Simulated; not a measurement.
# Sr2MgMoO6 and its Mg-free host: average intercalation voltage from a Python script

What average voltage does Sr2MgMoO6 give? Aim: an average intercalation voltage, for Sr2MgMoO6 and its Mg-free host, run from a script.

All numbers are computed with an electronic-structure code, driven from Python. Level of theory: DFT r2SCAN, plane waves, PAW.

**Measured values to compare with.**

Magnesium, hexagonal close-packed (P6₃/mmc)

Q: What is the spacing of the hexagonal planes?
A: STEM fringes in the Mg layers of a Mg/Co multilayer give c/2 = 0.26 ± 0.01 nm, matching bulk Mg [3]. This agrees with the hexagonal close-packed structure but is too coarse to test a computed c.

Q: How stiff is it?
A: Nanoindentation of a diamond-polished polycrystal gives a Young modulus of 38 ± 2 GPa [2], below the usual 45 GPa or so.

Q: How well does it conduct?
A: At room temperature, a film on glass has a resistivity of 5.69 ± 0.06 μΩ cm, above the usual 4.4 μΩ cm or so, probably because of surface oxide or impurities [1]. Phonons and defects supply all of this, so a static, perfect crystal would show none.

Q: What do core-level spectra show?
A: XPS of an argon-sputtered film puts Mg 2p at 48.7 eV [6], a doubtful value about 1 eV below the usual one. In ball-milled Mg(B₃H₈)₂–MgH₂, a small, broad X-ray absorption peak near 1300 eV is assigned to metallic Mg at the surface [5].

Q: How does its deposition compare with sodium's?
A: In tetrahydrofuran, cyclic voltammetry places Mg deposition 0.57 V above that of Na [4], which is not a difference of standard potentials.

Sources

[1] "The highly tunable Mg-Ni-H switchable mirror system" (2005, arXiv:cond-mat/0503147)
[2] "Enhancing Magnesium Bioactivity for Biomedical Applications: Effects of Laser Texturing and Sandblasting on Surface Properties" (2024, doi:10.3390/ma17204978)
[3] "Investigation of the thermal stability of Mg/Co periodic multilayers for EUV applications" (2011, arXiv:1112.1292)
[4] "Magnesium-Sodium Hybrid Battery With High Voltage, Capacity and Cyclability" (2018, doi:10.3389/fchem.2018.00611)
[5] "Thermal Conversion of Unsolvated Mg(B3H8)2 to BH4– in the Presence of MgH2" (2021, doi:10.1021/acsaem.1c00159)
[6] "Destabilized Passivation Layer on Magnesium-Based Intermetallics as Potential Anode Active Materials for Magnesium Ion Batteries" (2019, doi:10.3389/fchem.2019.00007)

Compared below:

From “Thermoelastic equation of state and melting of Mg metal at high pressure and high temperature”, 2019, arxiv:1909.00645, for a powder of Mg at 300 K: lattice constant a 3.209 ± 0.002 Å; lattice constant c 5.211 ± 0.003 Å.

The results are compared with them further down.

## Step 1: The system

Sr2MgMoO6 Fm-3m: The structure is cubic, space group Fm-3m (No. 225). Conventional cell: a = 8.003 Å, b = 8.003 Å, c = 8.003 Å, α = 90.00°, β = 90.00°, γ = 90.00°. Sr (site symmetry -43m) has 12 O at 2.83 Å as nearest neighbours. Mg (site symmetry m-3m) has 6 O at 2.06 Å as nearest neighbours. Mo (site symmetry m-3m) has 6 O at 1.94 Å as nearest neighbours. Only part of the 4 independent sites is listed.

Mg P6_3/mmc: It takes space group P6_3/mmc (No. 194, hexagonal). Conventional cell: a = 3.209 Å, b = 3.209 Å, c = 5.210 Å, α = 90.00°, β = 90.00°, γ = 120.00°. Mg (site symmetry -6m2) has 12 Mg at 3.20 to 3.21 Å as nearest neighbours.

Sr2MoO6 Fm-3m: It takes space group Fm-3m (No. 225, cubic). Conventional cell: a = 8.003 Å, b = 8.003 Å, c = 8.003 Å, α = 90.00°, β = 90.00°, γ = 90.00°. Sr (site symmetry -43m) is surrounded by 12 O at 2.83 Å. Mo (site symmetry m-3m) is surrounded by 6 O at 1.94 Å. Around O (site symmetry 4mm) lie 1 Mo at 1.94 Å.

The script holds or builds the structure itself.

## Step 2: The script

File voltage.py:

```python
"""Removing Mg from Sr2MgMoO6: voltage and change of volume, after relaxing cells and atoms."""

from collections import Counter
import warnings

import dft
import numpy as np

config = {
    "xc": "r2scan",
    "k_spacing": 0.27,
    "occupations": "gaussian",
    "width_ev": 0.02,
}


def run_phase(name, crystal):
    calc = crystal.calculation()
    calc = calc.functional(config["xc"])
    calc = calc.basis(20 * dft.Ha)
    calc = calc.kpoints(spacing=config["k_spacing"])
    calc = calc.occupations(config["occupations"], width=config["width_ev"])
    calc = calc.band_table()
    calc = calc.relax(force_tolerance=0.02, cell=True)
    return calc.run(threads=1)

def relaxed_twice(name, crystal):
    # the second pass draws mesh and plane waves anew for the relaxed cell
    first = run_phase(name, crystal)
    again = dft.Crystal(lattice=dft.Lattice.of(first.lattice.cell_ang))
    for site in first.report["lattice"]["sites"]:
        again = again.atom(site["symbol"], site["position_frac"])
    return run_phase(name, again)


def counts(outcome):
    return Counter(site.symbol for site in outcome.lattice.sites)


def gap_ev(outcome):
    # nan where the run reports no band edges: a metal, overlapping bands, or a gap that is small against the smearing
    edges = outcome.report.get("band_edges_ev")
    return edges[1] - edges[0] if edges else float("nan")

warnings.simplefilter("ignore", dft.DeckWarning)

phases = {}
sr2mgmoo6 = (
    dft.Lattice.of([0.0, 4.001502, 4.001502], [4.001502, 0.0, 4.001502], [4.001502, 4.001502, 0.0])
    .atom("Sr", [0.25, 0.25, 0.25])
    .atom("Sr", [0.75, 0.75, 0.75])
    .atom("Mg", [0.5, 0.5, 0.5])
    .atom("Mo", [0.0, 0.0, 0.0])
    .atom("O", [0.757256, 0.242744, 0.242744])
    .atom("O", [0.242744, 0.757256, 0.757256])
    .atom("O", [0.242744, 0.757256, 0.242744])
    .atom("O", [0.757256, 0.242744, 0.757256])
    .atom("O", [0.242744, 0.242744, 0.757256])
    .atom("O", [0.757256, 0.757256, 0.242744])
)
phases["Sr2MgMoO6"] = sr2mgmoo6
mg = (
    dft.Lattice.from_parameters(3.2093, 3.2093, 5.2103, alpha=90, beta=90, gamma=120)
    .space_group(194)
    .atom("Mg", [1 / 3, 2 / 3, 0.25])
)
phases["Mg"] = mg
# the host keeps the framework and loses every mobile ion
host = phases["Sr2MgMoO6"].resolved()
for site in phases["Sr2MgMoO6"].resolved().sites:
    if site.symbol == "Mg":
        host = host.vacancy("Mg", at=site.position)
phases["Sr2MoO6"] = host.resolved()

done = {}
for name, crystal in phases.items():
    done[name] = relaxed_twice(name, crystal)
    print(f"{name}: {done[name].report['energy_sigma0_ev']:.4f} eV, {len(done[name].lattice.sites)} atoms")

full, empty, metal = done["Sr2MgMoO6"], done["Sr2MoO6"], done["Mg"]
n = counts(full)["Mg"]
reaction = full.report["energy_sigma0_ev"] - empty.report["energy_sigma0_ev"] - n * metal.report["energy_sigma0_ev"] / len(metal.lattice.sites)
voltage = -reaction / (2 * n)
v_full, v_empty = (abs(np.linalg.det(o.lattice.cell_ang)) for o in (full, empty))
print(f"average voltage {voltage:.3f} V for {n} Mg per cell")
print(f"cell volume {v_empty:.2f} -> {v_full:.2f} A^3 on insertion ({100 * (v_full / v_empty - 1):+.1f} %)")
print("gaps on the mesh (eV): full", round(gap_ev(full), 2), "empty", round(gap_ev(empty), 2))
```

## Step 3: The calls as engine input

The engine receives this input (first run):

```yaml
crystal:
  lattice:
    - [0.0, 4.001502, 4.001502]
    - [4.001502, 0.0, 4.001502]
    - [4.001502, 4.001502, 0.0]
  atoms:
    - { symbol: Sr, position: [0.25, 0.25, 0.25] }
    - { symbol: Sr, position: [0.75, 0.75, 0.75] }
    - { symbol: Mg, position: [0.5, 0.5, 0.5] }
    - { symbol: Mo, position: [0.0, 0.0, 0.0] }
    - { symbol: O, position: [0.757256, 0.242744, 0.242744] }
    - { symbol: O, position: [0.242744, 0.757256, 0.757256] }
    - { symbol: O, position: [0.242744, 0.757256, 0.242744] }
    - { symbol: O, position: [0.757256, 0.242744, 0.757256] }
    - { symbol: O, position: [0.242744, 0.242744, 0.757256] }
    - { symbol: O, position: [0.757256, 0.757256, 0.242744] }
basis:
  ecutwfc: 544.22772491976
kpoints:
  mp_grid:
    kspacing: 0.27
hamiltonian:
  xc: r2scan
scf:
  occupations:
    method: gaussian
    width: 0.02
relax:
  f_tol: 0.02
  cell: {}
output:
  eigenvalues: true
```

## Step 4: Running it

On the command line:

```console
> python voltage.py
```

Output:

```text
Sr2MgMoO6: -17429.0784 eV, 10 atoms
Mg: -3852.8090 eV, 2 atoms
Sr2MoO6: -15492.4305 eV, 9 atoms
average voltage 5.122 V for 1 Mg per cell
cell volume 122.21 -> 123.11 A^3 on insertion (+0.7 %)
gaps on the mesh (eV): full 2.43 empty nan
```

It took 3.5 min on 1 thread of Arm Neoverse V2, shared host; peak memory 0.98 GiB.

Lines on the test bed's own set-up are left out of the output.

## Step 5: Run by run

The 6 runs, in the order started:

```tsv
run	system	space group at the end	energy (eV/atom)	final volume (Å³/atom)	gap on the mesh (eV)	SCF cycles in all	CPU time (s)
1	Sr2MgMoO6 (10 atoms)	Fm-3m	-1742.9078	12.31	2.43	29	60
2	Sr2MgMoO6 (10 atoms)	Fm-3m	-1742.9078	12.31	2.43	13	26
3	Mg (2 atoms)	P6_3/mmc	-1926.4045	22.58	0.00	19	13
4	Mg (2 atoms)	P6_3/mmc	-1926.4045	22.58	0.00	9	5.5
5	Sr2MoO6 (9 atoms)	Fm-3m	-1721.3812	13.58	0.00	42	80
6	Sr2MoO6 (9 atoms)	Fm-3m	-1721.3812	13.58	0.00	14	25
```

Energies are extrapolated to zero smearing width, as in the script. Totals carry meaning only in balanced differences at one level of theory.

## Step 6: The relaxation of run 4, step by step

The steps of the relaxation:

```
step  E - E(step 1) (eV/cell)  largest force component (eV/Å)  pressure (GPa)  volume (Å³)
   1                   0.0000                          0.0000            0.00        45.16
   2                   0.0000                          0.0000            0.00        45.16
```

Step 1 is the start. Step 2 repeats the geometry before it on a plane-wave basis chosen anew for that cell, so its energy need not be comparable with the rows above.

|  | before | after | change |
| --- | --- | --- | --- |
| a (Å) | 3.174 | 3.174 | 0.0 % |
| b (Å) | 3.174 | 3.174 | 0.0 % |
| c (Å) | 5.175 | 5.175 | 0.0 % |
| volume (Å³/atom) | 22.58 | 22.58 | 0.0 % |
| shortest distance (Å) | 3.171 | 3.171 | 0.0 % |
| space group (0.01 Å) | P6_3/mmc | P6_3/mmc | same |

The run keeps the 24 symmetry operations of the start, so it could not have lowered the symmetry.

## Step 7: The relaxation of run 6, step by step

Relaxation path:

| step | energy from step 1 (eV/cell) | largest force component (eV/Å) | pressure (GPa) | volume (Å³) |
| --- | --- | --- | --- | --- |
| 1 | 0.0000 | 0.0004 | -0.01 | 122.21 |
| 2 | 0.0000 | 0.0004 | -0.01 | 122.21 |

Step 1 is the start. Step 2 repeats the geometry before it on a plane-wave basis chosen anew for that cell, so its energy need not be comparable with the rows above.

Lengths and angles in the start's conventional setting:

|  | before | after | change |
| --- | --- | --- | --- |
| a (Å) | 7.878 | 7.878 | 0.0 % |
| b (Å) | 7.878 | 7.878 | 0.0 % |
| c (Å) | 7.878 | 7.878 | 0.0 % |
| volume (Å³/atom) | 13.58 | 13.58 | 0.0 % |
| shortest distance (Å) | 1.894 | 1.894 | 0.0 % |
| space group (0.01 Å) | Fm-3m | Fm-3m | same |

Forces and stress were held to the start's 48 operations: a distortion of lower symmetry was not tested.

## Step 8: Outcome

| quantity | value |
| --- | --- |
| average voltage | 5.122 V |
| runs compared | 6 |

The voltage is an average between the two end compositions, without entropy or volume terms. The average voltage against Mg metal is 5.122 V for 1 Mg a cell, and insertion changes the volume by +0.7 %. Run 4: After 0 moves the largest shift is 0.000 Å. The start was already close to the minimum. Run 6: The relaxation took 0 moves; the largest shift is 0.000 Å. The start was already close to the minimum. Notes:
- Spin is left out of this run.
- The emptied host keeps the framework's symmetry and may not be a stable phase; the voltage is an average over full removal at zero temperature. Mesh, spin state and self-interaction can shift such a voltage by tenths of a volt. It is a formal energy of removing every such ion; where the cations can't give all the electrons, the anions are oxidised, and no electrode works so. Whether this is the phase that is stable at ambient conditions was not tested. A measured lattice constant a of Mg is 3.209 Å (300 K; powder; quoted in “Thermoelastic equation of state and melting of Mg metal at high pressure and high temperature”, 2019, arxiv:1909.00645); the calculated 3.174 Å misses it by -1.1 %. That is the cell relaxed with r2SCAN. Measured lattice constant c of Mg: 5.211 Å (300 K; powder; quoted in “Thermoelastic equation of state and melting of Mg metal at high pressure and high temperature”, 2019, arxiv:1909.00645). This calculation gives 5.175 Å (-0.7 %). 2 values of this kind are on record (5.211 to 5.213 Å); this one was drawn at random, those with a stated uncertainty first. The calculation is for a static lattice.
